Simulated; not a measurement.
# SnSe: response to strain

Aim: deform SnSe (equal xy, yz and zx engineering shear strains of +2 %) and compute stress, forces and field gradients with LAPW, PAW and all-electron datasets made for the crystal.

Computed with an electronic-structure code (DFT PBE, scalar-relativistic, unless a step's input says otherwise).

### 1 The starting structure

The structure is cubic, space group Fm-3m (No. 225). Conventional cell: a = 6.020 Å, b = 6.020 Å, c = 6.020 Å, α = 90.00°, β = 90.00°, γ = 90.00°. Sn (site symmetry m-3m) has 6 Se at 3.01 Å as nearest neighbours. Se (site symmetry m-3m) has 6 Sn at 3.01 Å as nearest neighbours.

Structure file:

```cif
data_structure
_symmetry_space_group_name_H-M 'P 1'
_symmetry_Int_Tables_number 1
_cell_length_a 4.2568
_cell_length_b 4.2568
_cell_length_c 4.2568
_cell_angle_alpha 60.000
_cell_angle_beta 60.000
_cell_angle_gamma 60.000
_cell_volume 54.54
loop_
_atom_site_label
_atom_site_type_symbol
_atom_site_fract_x
_atom_site_fract_y
_atom_site_fract_z
_atom_site_occupancy
Sn1 Sn 0.00000 0.00000 0.00000 1
Se1 Se 0.50000 0.50000 0.50000 1
```

Atoms are numbered in the order of the input: Sn1, Se2.

### 2 After the deformation

Space group Fm-3m before, R-3m after.

### 3 All-electron LAPW

input.yaml reads:

```yaml
crystal:
  lattice:
    - [0.0602, 3.0401, 3.0401]
    - [3.0401, 0.0602, 3.0401]
    - [3.0401, 3.0401, 0.0602]
  atoms:
    - { symbol: Sn, position: [0.0, 0.0, 0.0] }
    - { symbol: Se, position: [0.5, 0.5, 0.5] }
kpoints:
  mp_grid: { grid: [7, 7, 7] }
scf:
  occupations: { method: fermi_dirac, width: 0.01 }
hamiltonian:
  xc: pbe
  pseudopotentials: { kind: all_electron, lapw: { basis_error: 0.0005 } }
output:
  forces: true
  stress: true
  eigenvalues: true
```

The log of the run (excerpt; [...] marks lines left out):

```text
LAPW: plane waves up to 7.366 Å⁻¹, error target 5.0e-4 eV per atom; small_component_spin mean_spin; Se in spheres of 1.437 Å, 24 of its electrons in bands, Dirac shells []; Sn in spheres of 1.573 Å, 22 of its electrons in bands, Dirac shells []
[...]
Pseudopotentials: kind: all_electron
Pseudopotential: Sn, LAPW, valence charge 22, Koelling and Harmon's equation, gaussian nucleus
Pseudopotential: Se, LAPW, valence charge 24, Koelling and Harmon's equation, gaussian nucleus
Functional definition: PBE
[...]
Crystal: 2 atoms, lattice volume = 54.526 Å³
Basis set: ecut = 206.7480325786979 eV, 345 PW (Γ), FFT grids on a1−a3, a2−a3, a3, exchange–correlation at level 2
Bands: 28, of which v1, the nominal top of the filled ones, is band 23 counted from 1 (22 counted from 0)
Symmetry: 12 space group operations
Space group: R-3m (ITA 166), of the structure as read, at distance tolerance 3.8e-5 Å
k-points: 44 of 343
[...]
SCF iter   1: F=—  HF=-234216.153498 eV  |F-HF|=—  |Δ(HF+E_count)|=         —  Δρ=2.16e-2  dr2=5.80e-1  ethr=1.26e-3  ⟨swp⟩=2.1  Hψ=7759  notcnv=0
[...]
SCF iter   7: F=-234215.968120 eV  HF=-234215.968120 eV  |F-HF|=1.92e-9  |Δ(HF+E_count)|=   5.41e-7  Δρ=5.32e-6  dr2=2.31e-8  ethr=2.21e-10  ⟨swp⟩=2.9  Hψ=3800  notcnv=0
[...]
SCF converged after 7 iterations
Free energy (F): -234215.968120 eV
[...]
E sigma→0 (E₀):  -234215.968120 eV
Fermi energy:    11.092757 eV
[...]
--- Forces (eV/Å), atoms counted from 1 ---
  atom   1  Sn    -0.00000000     0.00000000    -0.00000000
  atom   2  Se    -0.00000000    -0.00000000     0.00000000
[...]
--- Stress (GPa, compression-positive) ---
        0.963897      -0.375323      -0.375323
       -0.375323       0.963897      -0.375323
       -0.375323      -0.375323       0.963897
  P = ⅓ Tr σ = 0.9639 GPa (9.639 kbar)
--- Band table (eV; the first three rows and the last of 44) ---
[...]
```

Wall time 10 s (1 thread, shared host).

In short: pressure 0.96 GPa; gap on the k mesh 0.60 eV (an odd mesh misses the zone boundary).

### 4 PAW with frozen cores

input.yaml: that of step 3 with these lines changed.

```diff
@@ -14,3 +14,3 @@
   xc: pbe
-  pseudopotentials: { kind: all_electron, lapw: { basis_error: 0.0005 } }
+  pseudopotentials: { kind: paw }
 output:
@@ -19 +19,2 @@
   eigenvalues: true
+  efg: { contact_densities: true }
```

The log of the run (excerpt; [...] marks lines left out):

```text
Sn: output.efg is read without spin–orbit coupling, which moves field gradients at and beside such atoms by some per cent and up to a factor of two; PAW files take it under magnetization.noncollinear and magnetization.spin_orbit
[...]
Pseudopotentials: kind: paw
Pseudopotential: Sn, paw, valence charge 14, recommended cutoff 420 eV (normal)
Pseudopotential: Se, paw, valence charge 16, recommended cutoff 420 eV (normal)
[... 1 set-up line as earlier in the session ...]
[...]
Crystal: 2 atoms, lattice volume = 54.526 Å³
Basis set: ecut = 420 eV, 1067 PW (Γ), exchange–correlation on 60×60×60 points (8 copies of the dense FFT grid, shifted against one another)
Bands: 19, of which v1, the nominal top of the filled ones, is band 15 counted from 1 (14 counted from 0)
[... 2 set-up lines as earlier in the session ...]
k-points: 44 of 343
[...]
  atom   1  Sn     0.00000000     0.00000000     0.00000000
  atom   2  Se     0.00000000     0.00000000    -0.00000000
[...]
--- Stress (GPa, compression-positive) ---
        0.968337      -0.375298      -0.375298
       -0.375298       0.968337      -0.375298
       -0.375298      -0.375298       0.968337
  P = ⅓ Tr σ = 0.9683 GPa (9.683 kbar)
--- PAW observables at the nuclei: V_zz in 10²¹ V/m², potentials from the cell's mean, atoms counted from 1 ---
  atom   1  Sn V_zz =    -0.062087   η = 0.0000   by run symmetry: allowed
            electrostatic potential = -8171.466263 V   contact ρ = 1236485.921857 e/Å³
  atom   2  Se V_zz =    +1.377089   η = 0.0000   by run symmetry: allowed
            electrostatic potential = -4711.491124 V   contact ρ = 262889.939353 e/Å³
--- Band table (eV; the first three rows and the last of 44) ---
  k-point 0: bands = ["-38.5864", "-38.5859", "-38.5859", "-38.5800", "-38.5800", "-12.5321", "-12.5321", "-12.5295", "-12.5265", "-12.5265", "-4.7835", "4.0079", "6.7263", "6.9817", "6.9817", "13.3867", "13.3867", "13.4452", "14.7051"]
[...]
```

It took 4.2 s on 1 thread, shared host.

This run gives: pressure 0.97 GPa; gap on the k mesh 0.60 eV (an odd mesh misses the zone boundary); Vzz Sn1 -0.06 (η = 0.00), Se2 1.38 (η = 0.00) (10²¹ V/m²).

### 5 All-electron PAW on datasets made for the crystal

input.yaml: that of step 4 with these lines changed.

```diff
@@ -14,3 +14,3 @@
   xc: pbe
-  pseudopotentials: { kind: paw }
+  pseudopotentials: { kind: all_electron, datasets: crystal }
 output:
```

The log of the run (excerpt; [...] marks lines left out):

```text
[...]
Sn: output.efg is read without spin–orbit coupling, which moves field gradients at and beside such atoms by some per cent and up to a factor of two; PAW files take it under magnetization.noncollinear and magnetization.spin_orbit
[...]
[... 1 set-up line as earlier in the session ...]
Pseudopotential: Sn, paw, valence charge 14, recommended cutoff 240 eV (normal), Koelling and Harmon's equation, gaussian nucleus
Pseudopotential: Se, paw, valence charge 6, recommended cutoff 240 eV (normal), Koelling and Harmon's equation, gaussian nucleus
[... 1 set-up line as earlier in the session ...]
[...]
Crystal: 2 atoms, lattice volume = 54.526 Å³
Basis set: ecut = 240 eV, 477 PW (Γ), exchange–correlation on 48×48×48 points (8 copies of the dense FFT grid, shifted against one another)
Bands: 14, of which v1, the nominal top of the filled ones, is band 10 counted from 1 (9 counted from 0)
[... 1 set-up line as earlier in the session ...]
[...]
--- Forces (eV/Å), atoms counted from 1 ---
  atom   1  Sn     0.00000000    -0.00000000     0.00000000
  atom   2  Se     0.00000000    -0.00000000     0.00000000
[...]
--- Stress (GPa, compression-positive) ---
        0.962510      -0.375304      -0.375304
       -0.375304       0.962510      -0.375304
       -0.375304      -0.375304       0.962510
  P = ⅓ Tr σ = 0.9625 GPa (9.625 kbar)
--- PAW observables at the nuclei: V_zz in 10²¹ V/m², potentials from the cell's mean, atoms counted from 1 ---
  atom   1  Sn V_zz =    -0.085190   η = 0.0000   by run symmetry: allowed
            electrostatic potential = -8171.419354 V   contact ρ = 1236397.996046 e/Å³
  atom   2  Se V_zz =    +1.392064   η = 0.0000   by run symmetry: allowed
            electrostatic potential = -4711.460107 V   contact ρ = 262960.382609 e/Å³
--- Band table (eV; the first three rows and the last of 44) ---
  k-point 0: bands = ["-10.8106", "-10.8106", "-10.8083", "-10.8053", "-10.8053", "-3.0595", "5.7327", "8.4504", "8.7056", "8.7056", "15.1113", "15.1113"]
[...]
```

Wall time 4.1 s (1 thread, shared host).

Read from it: pressure 0.96 GPa; gap on the k mesh 0.60 eV (an odd mesh misses the zone boundary); Vzz Sn1 -0.09 (η = 0.00), Se2 1.39 (η = 0.00) (10²¹ V/m²).

### 6 Stress and forces compared

Stress (GPa, compression positive):

| method | xx | yy | zz | yz | xz | xy |
| --- | --- | --- | --- | --- | --- | --- |
| LAPW | 0.96 | 0.96 | 0.96 | -0.38 | -0.38 | -0.38 |
| PAW | 0.97 | 0.97 | 0.97 | -0.38 | -0.38 | -0.38 |
| crystal datasets | 0.96 | 0.96 | 0.96 | -0.38 | -0.38 | -0.38 |

| method | pressure (GPa) | gap on the k mesh (eV) | Vzz Sn1 (10²¹ V/m²) | Vzz Se2 (10²¹ V/m²) | SCF cycles, all passes | time |
| --- | --- | --- | --- | --- | --- | --- |
| LAPW | 0.96 | 0.60 | – | – | 7 | 10 s |
| PAW | 0.97 | 0.60 | -0.06 | 1.38 | 6 | 4.2 s |
| crystal datasets | 0.96 | 0.60 | -0.09 | 1.39 | 8 | 4.1 s |

### 7 Results

```
                                 quantity                                           value
                                 pressure  LAPW 0.96, PAW 0.97, crystal datasets 0.96 GPa
largest shear or deviatoric stress (LAPW)                                        0.38 GPa
```

What this shows: The largest part of the stress beyond the pressure is 0.38 GPa in size; the atoms are carried along and not relaxed. No run of the undeformed cell stands beside it, so the pressure holds what the given cell had before the change. PAW: stress within 0.01 GPa of LAPW. Crystal datasets: stress within 0.01 GPa of LAPW.
